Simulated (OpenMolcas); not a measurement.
**Os⁴⁺ among point charges: CASSCF and CASPT2 levels and susceptibility**

Aim: the splitting of the states of Os⁴⁺ in the field of 6 point charges, its lowest levels with spin-orbit coupling and its magnetic susceptibility.

Method: state-averaged CASSCF and CASPT2, spin-orbit coupling by RASSI with atomic mean-field integrals. Code: OpenMolcas 26.06.

## (1) Starting point

```
Species                           : Os⁴⁺ (osmium, Z = 76, 72 electrons)
Basis                             : ANO-RCC-VTZP [8s7p5d3f2g1h], 104 functions
Scalar Hamiltonian                : DKH2, point nucleus
Inactive shells                   : 1s 2s 2p 3s 3p 3d 4s 4p 4d 4f 5s 5p
Active space                      : 4 electrons in 5 orbitals (5d)
Some configurations of this space : 5d4
Orbitals                          : optimised for each spin and parity, averaged over all roots
```

The outer shells:

5d4
```
5d [↑ ][↑ ][↑ ][↑ ][  ]
```

The ion sits among 6 point charges of -1 e arranged as an octahedron (Oh), 2.12 Å from the ion.

The work runs as a chain of OpenMolcas steps in one folder; each step below is one input file. Labels, J, g values, rates, χT and fits are worked out afterwards by a script from the matrices that RASSI stores. The input lists half of the charges; inversion (Group=XYZ) makes the rest.

## (2) GATEWAY and SEWARD: basis and integrals

File a.inp:

```
&GATEWAY
Coord
1

Os 0.0 0.0 0.0
Basis=ANO-RCC-VTZP
Group=XYZ
NoMove
AngMom=0.0 0.0 0.0
AMFI
XField
3 Angstrom 0
2.120000 0.000000 0.000000 -1.000000
0.000000 2.120000 0.000000 -1.000000
0.000000 0.000000 2.120000 -1.000000
&SEWARD
```

On the command line:

```sh
OMP_NUM_THREADS=1 MOLCAS_MEM=1689 MOLCAS_PROJECT=a pymolcas a.inp > a.log
```

The log of the run:

```text
Basis set label: OS.ANO-RCC...8S7P5D3F2G1H.

      Electronic valence basis set:
      ------------------
      Associated Effective Charge  76.000000 au
      Associated Actual Charge     76.000000 au
      Nuclear Model: Point charge

      Shell  nPrim  nBasis  Cartesian Spherical Contaminant
         s      24       8        X
         p      21       7        X
         d      15       5                 X
         f      11       3                 X
         g       4       2                 X
         h       2       1                 X
                  Relativistic Douglas-Kroll-Hess integrals:
                    - DKH order of Hamiltonian: 2
                    - DKH order of Properties : 0
                  Atomic mean-field integrals
```

## (3) CASSCF: quintets of even parity, 5 roots

File a.inp:

```
&RASSCF
FileOrb=start.orb
Symmetry=1
Spin=5
nActEl=4 0 0
Inactive=15 19
Ras2=5 0
CIRoot=5 5 1
SDav=5
CIMx=300
Iter=120 100
PrWF=0.3
OrbListing=Nothing
MaxOrb=0
>>> COPY $Project.JobIph JOB001
```

start.orb holds the contracted functions of the basis, ordered by shell, or the orbitals of the step before.

The log of the run, cut to the lines that bear on the results:

```text
[...]
      Number of active orbitals                  5
[...]
      Spin quantum number                      2.0
[...]
      Active orbitals                            5   0
[...]
      Number of CSFs                             5
      Number of root(s) required                 5
[...]
      Convergence after  9 iterations
[...]
      Natural orbitals and occupation numbers for root  1
      sym 1:   1.000000   1.000000   1.000000   0.000000   1.000000
      Natural orbitals and occupation numbers for root  2
      sym 1:   1.000000   1.000000   1.000000   1.000000   0.000000
      Natural orbitals and occupation numbers for root  3
      sym 1:   1.000000   1.000000   0.000000   1.000000   1.000000
::    RASSCF root number  1 Total energy: -17240.30077101
::    RASSCF root number  2 Total energy: -17240.30077101
::    RASSCF root number  3 Total energy: -17240.28196646
::    RASSCF root number  4 Total energy: -17240.28196646
::    RASSCF root number  5 Total energy: -17240.28196646
```

## (4) Reference wave functions, triplets of even parity, 45 roots

File a.inp:

```
&RASSCF
FileOrb=start.orb
Symmetry=1
Spin=3
nActEl=4 0 0
Inactive=15 19
Ras2=5 0
CIRoot=45 45 1
SDav=45
CIMx=300
Iter=120 100
PrWF=0.3
OrbListing=Nothing
MaxOrb=0
>>> COPY $Project.JobIph JOB002
```

The log of the run, cut to the lines that bear on the results:

```text
[...]
      Number of active orbitals                  5
[...]
      Spin quantum number                      1.0
[...]
      Active orbitals                            5   0
[...]
      Number of CSFs                            45
      Number of root(s) required                45
[...]
      Convergence after  7 iterations
[...]
      Natural orbitals and occupation numbers for root  1
      sym 1:   0.180516   1.002887   0.066050   1.755886   0.994660
      Natural orbitals and occupation numbers for root  2
      sym 1:   0.063698   1.751088   0.186590   0.998108   1.000516
      Natural orbitals and occupation numbers for root  3
      sym 1:   1.755148   1.004027   0.065543   0.993659   0.181624
::    RASSCF root number  1 Total energy: -17240.22816335
::    RASSCF root number  2 Total energy: -17240.22816335
::    RASSCF root number  3 Total energy: -17240.22816335
[...]
::    RASSCF root number 27 Total energy: -17240.17577787
::    RASSCF root number 28 Total energy: -17240.17542150
::    RASSCF root number 29 Total energy: -17240.17542150
::    RASSCF root number 30 Total energy: -17240.17542150
```

## (5) Reference wave functions, singlets of even parity, 50 roots

File a.inp:

```
&RASSCF
FileOrb=start.orb
Symmetry=1
Spin=1
nActEl=4 0 0
Inactive=15 19
Ras2=5 0
CIRoot=50 50 1
SDav=50
CIMx=300
Iter=120 100
PrWF=0.3
OrbListing=Nothing
MaxOrb=0
>>> COPY $Project.JobIph JOB003
```

On the command line:

```sh
OMP_NUM_THREADS=1 MOLCAS_MEM=1689 MOLCAS_PROJECT=a pymolcas a.inp > a.log
```

The log of the run, cut to the lines that bear on the results:

```text
[...]
      Number of active orbitals                  5
[...]
      Spin quantum number                      0.0
[...]
      Active orbitals                            5   0
[...]
      Number of CSFs                            50
      Number of root(s) required                50
[...]
      Convergence after  7 iterations
[...]
      Natural orbitals and occupation numbers for root  1
      sym 1:   0.868387   1.724894   0.110671   1.125720   0.170328
      Natural orbitals and occupation numbers for root  2
      sym 1:   0.111184   1.725460   0.163456   1.163128   0.836772
      Natural orbitals and occupation numbers for root  3
      sym 1:   1.729929   0.848508   0.162822   1.148347   0.110393
::    RASSCF root number  1 Total energy: -17240.18644815
::    RASSCF root number  2 Total energy: -17240.18644815
::    RASSCF root number  3 Total energy: -17240.18644815
[...]
::    RASSCF root number 27 Total energy: -17240.12153326
::    RASSCF root number 28 Total energy: -17240.12000320
::    RASSCF root number 29 Total energy: -17240.10807480
::    RASSCF root number 30 Total energy: -17240.10807480
```

## (6) State interaction with spin-orbit coupling

File a.inp:

```
&RASSI
NrOfJobIphs=3 5 45 50
1 2 3 4 5
1 2 3 4 5 6 7 8 9 10 11 12 13 14 15 16 17 18 19 20 21 22 23 24 25 26 27
28 29 30 31 32 33 34 35 36 37 38 39 40 41 42 43 44 45
1 2 3 4 5 6 7 8 9 10 11 12 13 14 15 16 17 18 19 20 21 22 23 24 25 26 27
28 29 30 31 32 33 34 35 36 37 38 39 40 41 42 43 44 45 46 47 48 49 50
IphNames
JOB001
JOB002
JOB003
EJob
SpinOrbit
DIPRint=1.0
SOCoupling=1000.0
Subsets=2
Property=9
'ANGMOM' 1 'ANGMOM' 2 'ANGMOM' 3 'MLTPL  1' 1 'MLTPL  1' 2 'MLTPL  1' 3
'AMFI' 1 'AMFI' 2 'AMFI' 3
SOProperty=3
'ANGMOM' 1 'ANGMOM' 2 'ANGMOM' 3
```

The log of the run, cut to the lines that bear on the results:

```text
SPIN-FREE ENERGIES:
  (Shifted by EMIN (a.u.) =     -17240.3007710145)
 SF State       Relative EMIN(au)   Rel lowest level(eV)    D:o, cm**(-1)      L_eff
     1             0.0000000000        0.0000000000              0.0000         2.0
     2             0.0000000000        0.0000000000              0.0000         2.0
     3             0.0188045561        0.5116980396           4127.1230         2.0
     4             0.0188045561        0.5116980396           4127.1230         2.0
     5             0.0188045561        0.5116980396           4127.1230         2.0
     6             0.0726076633        1.9757551693          15935.5401         4.4
     7             0.0726076633        1.9757551693          15935.5401         4.4
     8             0.0726076633        1.9757551693          15935.5401         4.4
     9             0.0842050043        2.2913348967          18480.8623         5.0
    10             0.0842050043        2.2913348967          18480.8623         5.0
[...]
Eigenvalues of complex Hamiltonian:
   -----------------------------------
  (Shifted by EMIN (a.u.) =     -17240.3007710145)
 SO State       Relative EMIN(au)   Rel lowest level(eV)    D:o, cm**(-1)     J-value
     1            -0.0469438061        0.0000000000              0.0000         0.4
     2            -0.0305860287        0.4451177998           3590.1172         1.0
     3            -0.0305860287        0.4451177997           3590.1172         1.0
     4            -0.0305860287        0.4451177998           3590.1172         1.0
     5            -0.0176710737        0.7965516272           6424.6221         1.9
     6            -0.0176710737        0.7965516272           6424.6221         1.5
     7            -0.0143498548        0.8869265974           7153.5454         1.7
     8            -0.0143498548        0.8869265974           7153.5454         2.0
     9            -0.0143498548        0.8869265974           7153.5454         1.9
    10            -0.0079153770        1.0620176581           8565.7501         2.4
    11             0.0031942491        1.3643259862          11004.0312         2.3
[...]
```

These steps took 66 s in all on 1 thread of Intel Xeon Platinum 8259CL at 2.50GHz (Skylake/Cascade Lake), shared host.

States without spin-orbit coupling:

```
state  degeneracy  E (cm-1)  free-ion L (%)
   5E           2         0         D (100)
  5T2           3      4127         D (100)
  3T1           3     15936          H (65)
   3E           2     18481          H (96)
  3T1           3     19616          H (43)
  3T2           3     19842          H (60)
  3A2           1     21353         F (100)
  3A1           1     22304         G (100)
  3T1           3     22790          H (69)
  3T2           3     23795          F (50)
   3E           2     24259          G (89)
  3T1           3     25076          G (63)
  1T2           3     25091          I (58)
   1E           2     25268          I (86)
  3T1           3     27433          F (42)
  3T2           3     27511          G (83)
  1A2           1     27553          I (99)
  1T2           3     28090          I (53)
  1A1           1     28132          I (45)
  1T1           3     28960          I (57)
   3E           2     30212          D (91)
  1T2           3     31509          I (85)
  3T2           3     31569          D (96)
   1E           2     32008          G (87)
```

With spin-orbit coupling:

```tsv
E (cm-1)	Degeneracy	Label	2S+1
0.0	1	A1	5
3590	3	T1	5
6425	2	E	5
7154	3	T2	5
8566	1	A2	5
11004	3	T2	5
11691	3	T1	5
12914	1	A1	5
13453	3	T1	5
13479	2	E	5
13968	3	T2	5
18507	1	A1	3
20655	3	T2	3
21309	2	E	3
22389	3	T1	3
23647	3	T1	3
25290	1	A1	3
25812	3	T2	3
26509	2	E	3
26552	3	T1	3
26814	3	T2	3
27883	3	T1	3
28872	1	A1	3
28964	1	A2	3
```

The table of states holds 24 of 43 computed; the rest, higher up, is left out.

Powder χT (cm³ K/mol): 0.00 at 2 K, 0.00 at 5 K, 0.00 at 10 K, 0.01 at 20 K, 0.01 at 50 K, 0.03 at 100 K, 0.04 at 150 K, 0.06 at 200 K, 0.07 at 250 K, 0.08 at 300 K.

A ligand-field fit to the states below 45000 cm-1 gives 10Dq = 4240 cm-1, B = 870 cm-1 and C = 3619 cm-1 (C/B = 4.16), with a deviation of 46 cm-1.

(Part 1 of 2 ends here.)
